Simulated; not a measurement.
The system is NbAu2.

```xyz
3
Lattice="4.6100 0.0000 0.0000 -2.3050 3.9924 0.0000 0.0000 0.0000 2.7200" Properties=species:S:1:pos:R:3 pbc="T T T"
Au    2.3050    1.3308    1.3600
Au    0.0000    2.6616    1.3600
Nb    0.0000    0.0000    0.0000
```

```yaml
Program: an electronic-structure code
Task: relaxation of cell and atoms
Functional: r2SCAN
Dispersion: D3(BJ)
Potentials_or_basis: built-in PAW
Cutoff: "500 eV (not typed: the program's choice for these potentials)"
k_mesh: 7 × 7 × 10
Occupations: fermi-dirac, width 0.05 eV
Spin: no spin polarisation
```

At the start: volume 16.69 Å³/atom.

How do energy, volume and symmetry change on relaxing?

It ends after 4 steps and the volume is 16.94 Å³/atom (+1.5 %); space group P6/mmm (No. 191, to 0.05 Å).

Step by step:
| step | energy change (eV) | largest force (eV/Å) | volume (Å³) |
| --- | --- | --- | --- |
| 1 | 0.0000 | 0.0000 | 50.06 |
| 2 | -0.0073 | 0.0000 | 50.88 |
| 3 | -0.0073 | 0.0000 | 50.82 |
| 4 | -0.0078 | 0.0000 | 50.82 |

Final structure:
```cif
data_structure
_symmetry_space_group_name_H-M 'P 1'
_symmetry_Int_Tables_number 1
_cell_length_a 4.6389
_cell_length_b 4.6389
_cell_length_c 2.7269
_cell_angle_alpha 90.000
_cell_angle_beta 90.000
_cell_angle_gamma 120.000
_cell_volume 50.82
loop_
_atom_site_label
_atom_site_type_symbol
_atom_site_fract_x
_atom_site_fract_y
_atom_site_fract_z
_atom_site_occupancy
Au1 Au 0.66667 0.33333 0.50000 1
Au2 Au 0.33333 0.66667 0.50000 1
Nb1 Nb 0.00000 0.00000 0.00000 1
```

Caveat: the plane-wave basis is chosen anew once the cell has moved, so the energies of steps on either side of that aren't comparable; pairwise dispersion overbinds metals, which lowers pressure and volume; the PAW data sets come from PBE, with cores solved anew for the run's functional, which leaves a small shift of forces and pressure; the dispersion damping was fitted for another functional or another form of the correction.

Timing: the r2SCAN+D3(BJ) cell relaxation behind this (3 atoms in its input) took 28 s (wall time) on 2 threads of Arm Neoverse V1, with a peak memory of 0.51 GiB. Command: `dft run input.yaml --threads 2 --pin off --max-ram 5632MiB --backend cpu --events-out ev --progress --plain --runs-dir out`. The host was shared with other jobs. The program was a development build.
